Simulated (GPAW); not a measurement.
# Sn3Te2Se (P-3m1) in GPAW: reference runs

Aim: a first look at Sn3Te2Se with PBEsol, on the cell as given.

Program: GPAW 26.7.0. These are calculated values, not measurements. Logs are shortened: lines on timing, memory, paths and dates and some standing lists are left out, and cuts for length are marked. The log counts tension as positive stress, the text compression.

## 1. Starting point

Symmetry: P-3m1, No. 164, trigonal system. Conventional cell: a = 4.428 Å, b = 4.428 Å, c = 10.793 Å, α = 90.00°, β = 90.00°, γ = 120.00°. Te (site symmetry 3m) is surrounded by 6 Sn at 3.17 Å. Sn (site symmetry 3m) is surrounded by 3 Se at 3.04 Å and 3 Te at 3.17 Å. Sn (site symmetry -3m) has 6 Te at 3.17 Å as nearest neighbours. Se (site symmetry -3m) has 6 Sn at 3.04 Å as nearest neighbours.

The cell comes from a database or a generator and needn't be the stable form of this composition.

## 2. Single point, PBEsol

Input file run.py:

```python
from ase import Atoms
from ase.dft.bandgap import bandgap
from ase.io import write
from ase.units import GPa
from gpaw import GPAW, PW, setup_paths

setup_paths.insert(0, '.')

atoms = Atoms(['Te', 'Te', 'Sn', 'Sn', 'Sn', 'Se'],
              cell=[[4.4283485555, 0.0, 0.0],
                    [-2.2141742777, 3.8350623458, 0.0],
                    [0.0, 0.0, 10.7926003]],
              scaled_positions=[[0.6666666667, 0.3333333333, 0.3258086],
                                [0.3333333333, 0.6666666667, 0.6741914],
                                [0.6666666667, 0.3333333333, 0.84825191],
                                [0.3333333333, 0.6666666667, 0.15174809],
                                [0.0, 0.0, 0.5],
                                [0.0, 0.0, 0.0]],
              pbc=True)

calc = GPAW(mode=PW(600),
            xc='PBEsol',
            kpts={'size': (7, 7, 3), 'gamma': True},
            occupations={'name': 'fermi-dirac', 'width': 0.05},
            nbands=48,
            convergence={'density': 1e-05, 'energy': 1e-05},
            maxiter=150,
            txt='gpaw.txt')
atoms.calc = calc
energy = atoms.get_potential_energy()
forces = atoms.get_forces()
stress = atoms.get_stress()
calc.write('gs.gpw')
write('result.traj', atoms)
print(f'Energy: {energy:.6f} eV')
print('Forces (eV/A):')
print(forces.round(4))
print('Stress (GPa):', (stress / GPa).round(3))
print('Fermi level:', round(calc.get_fermi_level(), 4), 'eV')
print(f'Gap: {bandgap(calc)[0]:.4f} eV, direct: {bandgap(calc, direct=True)[0]:.4f} eV')
```

Potentials or basis: PAW data sets generated in the run's folder for this functional, pw.

The run is started by

```console
$ gpaw-setup -f PBEsol Se Sn Te
$ OMP_NUM_THREADS=1 python run.py
```

gpaw.txt:

```text
__  _  _
 | _ |_)|_||  |
 |__||  | ||/\| - 26.7.0

Input parameters:
  mode=PW(ecut=600.0),
  convergence={'density': 1e-05, 'energy': 1e-05},
  kpts=MonkhorstPack(size=(7, 7, 3), gamma=True),
  maxiter=150,
  nbands=48,
  occupations=Occupations(name='fermi-dirac', width=0.05),
  xc=XC(name='PBEsol')

Diagonalizing LCAO Hamiltonian
Converting LCAO to pw mode

             Sn

         Te

       Sn
             Te

         Sn

       Se

Atoms  # Å, Bohr magnetons
|   | symbol |         x |        y |        z |    initial magnetic moments |
|---|--------|-----------|----------|----------|-----------------------------|
| 0 |     Te |  2.214174 | 1.278354 | 3.516322 | ( 0.0000,  0.0000,  0.0000) |
| 1 |     Te | -0.000000 | 2.556708 | 7.276278 | ( 0.0000,  0.0000,  0.0000) |
| 2 |     Sn |  2.214174 | 1.278354 | 9.154844 | ( 0.0000,  0.0000,  0.0000) |
| 3 |     Sn | -0.000000 | 2.556708 | 1.637756 | ( 0.0000,  0.0000,  0.0000) |
| 4 |     Sn |  0.000000 | 0.000000 | 5.396300 | ( 0.0000,  0.0000,  0.0000) |
| 5 |     Se |  0.000000 | 0.000000 | 0.000000 | ( 0.0000,  0.0000,  0.0000) |

Unit cell  # Å
| periodic |         x |        y |         z |   lengths |     angles |
|----------|-----------|----------|-----------|-----------|------------|
|      yes |  4.428349 | 0.000000 |  0.000000 |  4.428349 |  90.000000 |
|      yes | -2.214174 | 3.835062 |  0.000000 |  4.428349 |  90.000000 |
|      yes |  0.000000 | 0.000000 | 10.792600 | 10.792600 | 120.000000 |

Number of symmetries: 12
Symmetry operations  # r_c * U_cc + t_c -> r_c
|    | kind |            matrix            |
|----|------|------------------------------|
|  0 |  σ   |  1, 1, 0,  0,-1, 0,  0, 0, 1 |
|  1 |  S6  |  1, 1, 0, -1, 0, 0,  0, 0,-1 |
|  2 |  E   |  1, 0, 0,  0, 1, 0,  0, 0, 1 |
|  3 |  C2  |  1, 0, 0, -1,-1, 0,  0, 0,-1 |
|  4 |  C2  |  0, 1, 0,  1, 0, 0,  0, 0,-1 |
|  5 |  C3  |  0, 1, 0, -1,-1, 0,  0, 0, 1 |
|  6 |  S6  |  0,-1, 0,  1, 1, 0,  0, 0,-1 |
|  7 |  σ   |  0,-1, 0, -1, 0, 0,  0, 0, 1 |
|  8 |  σ   | -1, 0, 0,  1, 1, 0,  0, 0, 1 |
|  9 |  i   | -1, 0, 0,  0,-1, 0,  0, 0,-1 |
| 10 |  C3  | -1,-1, 0,  1, 0, 0,  0, 0, 1 |
| 11 |  C2  | -1,-1, 0,  0, 1, 0,  0, 0,-1 |

BZ-sampling:
  Number of BZ points: 147
  Number of IBZ points: 20

  Monkhorst-Pack size: [7, 7, 3]
  Monkhorst-Pack shift: [0, 0, 0]

K-points  # in reciprocal-cell coordinates
|     |                                coordinates |     weight |
|-----|--------------------------------------------|------------|
|   0 | (  0.00000000,   0.00000000,   0.00000000) | 0.00680272 |
|   1 | (  0.00000000,   0.00000000,   0.33333333) | 0.01360544 |
|   2 | (  0.14285714,   0.00000000,  -0.33333333) | 0.04081633 |
|   3 | (  0.14285714,   0.00000000,   0.00000000) | 0.04081633 |
|   4 | (  0.14285714,   0.00000000,   0.33333333) | 0.04081633 |
|   5 | (  0.28571429,  -0.14285714,   0.00000000) | 0.04081633 |
|   6 | (  0.28571429,  -0.14285714,   0.33333333) | 0.08163265 |
|   7 | (  0.28571429,   0.00000000,  -0.33333333) | 0.04081633 |
|   8 | (  0.28571429,   0.00000000,   0.00000000) | 0.04081633 |
|   9 | (  0.28571429,   0.00000000,   0.33333333) | 0.04081633 |
| ... |                                            |            |
|  19 | (  0.42857143,   0.42857143,   0.33333333) | 0.08163265 |

Plane wave coefficients: 6161
Cutoff: 600.0 eV

Spin-components: 1 (collinear spins)
Bands:           48
Projectors:      33
Spin-degeneracy: 2
Datatype:        complex128

Parallelization:
  kpt:    1
  domain: 1
  band:   1

Density:
  Valence electrons: 60.0
  Components: 1
  Grid points: [27 27 63]
  Charge: 0.0  # |e|

Potential:
  Grid points: [27 27 63]

species:
  Te:
    name:    Tellurium
    Z:       52.0
    valence: 6
    core:    46
    charge:  0.0  # [|e|]
    compensation charges:
      type: gauss
      rc: 0.36  # [Å]
      lmax: 2
    cutoffs:
      filter: 2.09  # [Å]
      core: 3.17  # [Å]
    projectors
    | kind |    occ | energy [eV] | rcut [Å] |
    |------|--------|-------------|----------|
    |   5s |  2.000 |     -15.132 |    1.180 |
    |   5p |  4.000 |      -5.970 |    1.196 |
    |    s |        |      12.080 |    1.180 |
    |    p |        |      21.241 |    1.196 |
    |    d |        |       0.000 |    1.238 |

    Using partial waves for Te as LCAO basis

  Sn:
    name:    Tin
    Z:       50.0
    valence: 14
    core:    36
    charge:  0.0  # [|e|]
    compensation charges:
      type: gauss
      rc: 0.38  # [Å]
      lmax: 2
    cutoffs:
      filter: 2.23  # [Å]
      core: 2.35  # [Å]
    projectors
    | kind |    occ | energy [eV] | rcut [Å] |
    |------|--------|-------------|----------|
    |   5s |  2.000 |     -10.584 |    1.201 |
    |   5p |  2.000 |      -3.711 |    1.270 |
    |   4d | 10.000 |     -25.798 |    1.185 |
    |    s |        |      16.628 |    1.201 |
    |    p |        |      23.501 |    1.270 |
    |    d |        |       1.413 |    1.185 |

    Using partial waves for Sn as LCAO basis

  Se:
    name:    Selenium
    Z:       34.0
    valence: 6
    core:    28
    charge:  0.0  # [|e|]
    compensation charges:
      type: gauss
      rc: 0.27  # [Å]
      lmax: 2
    cutoffs:
      filter: 1.77  # [Å]
      core: 2.67  # [Å]
    projectors
    | kind |    occ | energy [eV] | rcut [Å] |
    |------|--------|-------------|----------|
    |   4s |  2.000 |     -17.281 |    0.847 |
    |   4p |  4.000 |      -6.511 |    1.005 |
    |    s |        |       9.930 |    0.847 |
    |    p |        |      20.700 |    1.005 |
    |    d |        |       0.000 |    0.847 |

    Using partial waves for Se as LCAO basis

Reference energy: -939289.858798  # eV

eigensolver:
  PPCG
  Converge bands: occupied
  niter=2

density mixing:
  MSR1-Mixer
  Pratt-step length: 0.05
  Maximum mixing coefficient: 0.75
  Old densities: 10
  SVD Regularization: 0.005
  Good broyden scale: 1.0
  Trust region scale: 1.0
  Backstep threshold: 4.0
  History deletion threshold: 6.0
  Fourier metric: weight=20.0, sigma=0.015

occupation numbers:
  Fermi-Dirac:
    width: 0.0500  # eV

poisson solver:
  ecut: 4800.0  # eV

xc functional:
  name: PBEsol with 2 nearest neighbor stencil

convergence criteria:
- Maximum integral of absolute [dens]ity change: 1e-05 electrons / valence electron
- Maximum [total energy] change in last 3 cyles: 1e-05 eV / valence electron
- Maximum integral of absolute [eigenst]ate change: 4e-08 eV^2 / valence electron
maximum number of iterations: 150

SCF iterations
|iter     | |      energy | eigst |  dens |
|---------|-|-------------|-------|-------|
|iter:   1| |  -26.481562 | +0.21 |       |
|iter:   2| |  -26.494424 | -1.77 | -1.42 |
|iter:   3| |  -26.323484 | -2.52 | -1.47 |
|iter:   4| |  -26.364982 | -2.99 | -1.88 |
|iter:   5| |  -26.300551 | -3.47 | -1.97 |
|iter:   6| |  -26.300424 | -4.75 | -2.51 |
|iter:   7| |  -26.300414c| -5.73 | -3.17 |
|iter:   8| |  -26.300407c| -6.52 | -3.59 |
|iter:   9| |  -26.300408c| -7.62c| -4.34 |
|iter:  10| |  -26.300408c| -7.87c| -4.78 |
|iter:  11| |  -26.300408c| -8.33c| -5.81c|

Converged in 11 steps
Energy contributions relative to reference atoms: (reference = -939289.858798)

Energy contributions:
  Kinetic:          27.641185
  Coulomb:         -30.382882
  Zero:              0.234274
  External:          0.000000
  Xc:              -23.792784
  Entropy:          -0.000401
  Spinorbit:         0.000000
  ----------------------------
  Free energy:     -26.300608
  Extrapolated:    -26.300408

dipole moment: (-15.685817, -27.168632, -39.769187)  # |e|*Ang

Fermi level: 5.968
Eigenvalues  # (at kpt = [0.000, 0.000, 0.000])
| band index |      eig [eV] | occ [0-2] |
|------------|---------------|-----------|
|          0 |       -15.765 |     2.000 |
|        ... |               |           |
|         22 |         3.426 |     2.000 |
|         23 |         3.872 |     2.000 |
|         24 |         4.180 |     2.000 |
|         25 |         4.180 |     2.000 |
|         26 |         4.296 |     2.000 |
|         27 |         4.296 |     2.000 |
[... 8 lines left out ...]
|         36 |         9.526 |     0.000 |
|         37 |         9.526 |     0.000 |
|        ... |               |           |
|         47 |        13.243 |     0.000 |

Gap: 0.486 eV
Transition (v -> c):
  (s=0, k=1, n=29, [0.00, 0.00, 0.33]) -> (s=0, k=13, n=30, [0.43, 0.00, -0.33])
Direct/indirect transitions are different
Direct gap: 0.593 eV
Transition at: (s=0, k=1, n=29, [0.00, 0.00, 0.33])

Forces  # eV/Ang
|       x |        y |        z |
|---------|----------|----------|
| 0.00000 | -0.00000 |  0.00323 |  # Te   0
| 0.00000 |  0.00000 | -0.00323 |  # Te   1
| 0.00000 |  0.00000 | -0.01246 |  # Sn   2
| 0.00000 |  0.00000 |  0.01246 |  # Sn   3
| 0.00000 |  0.00000 |  0.00000 |  # Sn   4
| 0.00000 |  0.00000 |  0.00000 |  # Se   5

Stress tensor  # eV/Ang^3
|         x |         y |        z |
|-----------|-----------|----------|
|  0.012456 | -0.000000 | 0.000000 |
| -0.000000 |  0.012456 | 0.000000 |
|  0.000000 |  0.000000 | 0.012191 |

# Writing to gs.gpw (mode='')
```

Wall time 5.5 min (1 thread of Intel Xeon at 2.50GHz (Skylake/Cascade Lake), shared host); peak memory 0.34 GiB.

Results:

```yaml
Free_energy: -26.3006 eV
Pressure: -2.0 GPa
Largest_force: 0.012 eV/Å
Band_gap_on_the_k_mesh: 0.49 eV, indirect (least direct gap 0.59 eV)
```

Forces on the atoms (eV/Å):
```
Te   0.000  0.000  0.003
Te   0.000  0.000 -0.003
Sn   0.000  0.000 -0.012
Sn   0.000  0.000  0.012
Sn   0.000  0.000  0.000
Se   0.000  0.000  0.000
```

Caveat: spin-orbit coupling is left out, which moves the levels of the heavy elements; an odd mesh through Γ misses points on the zone boundary, where band edges often lie.
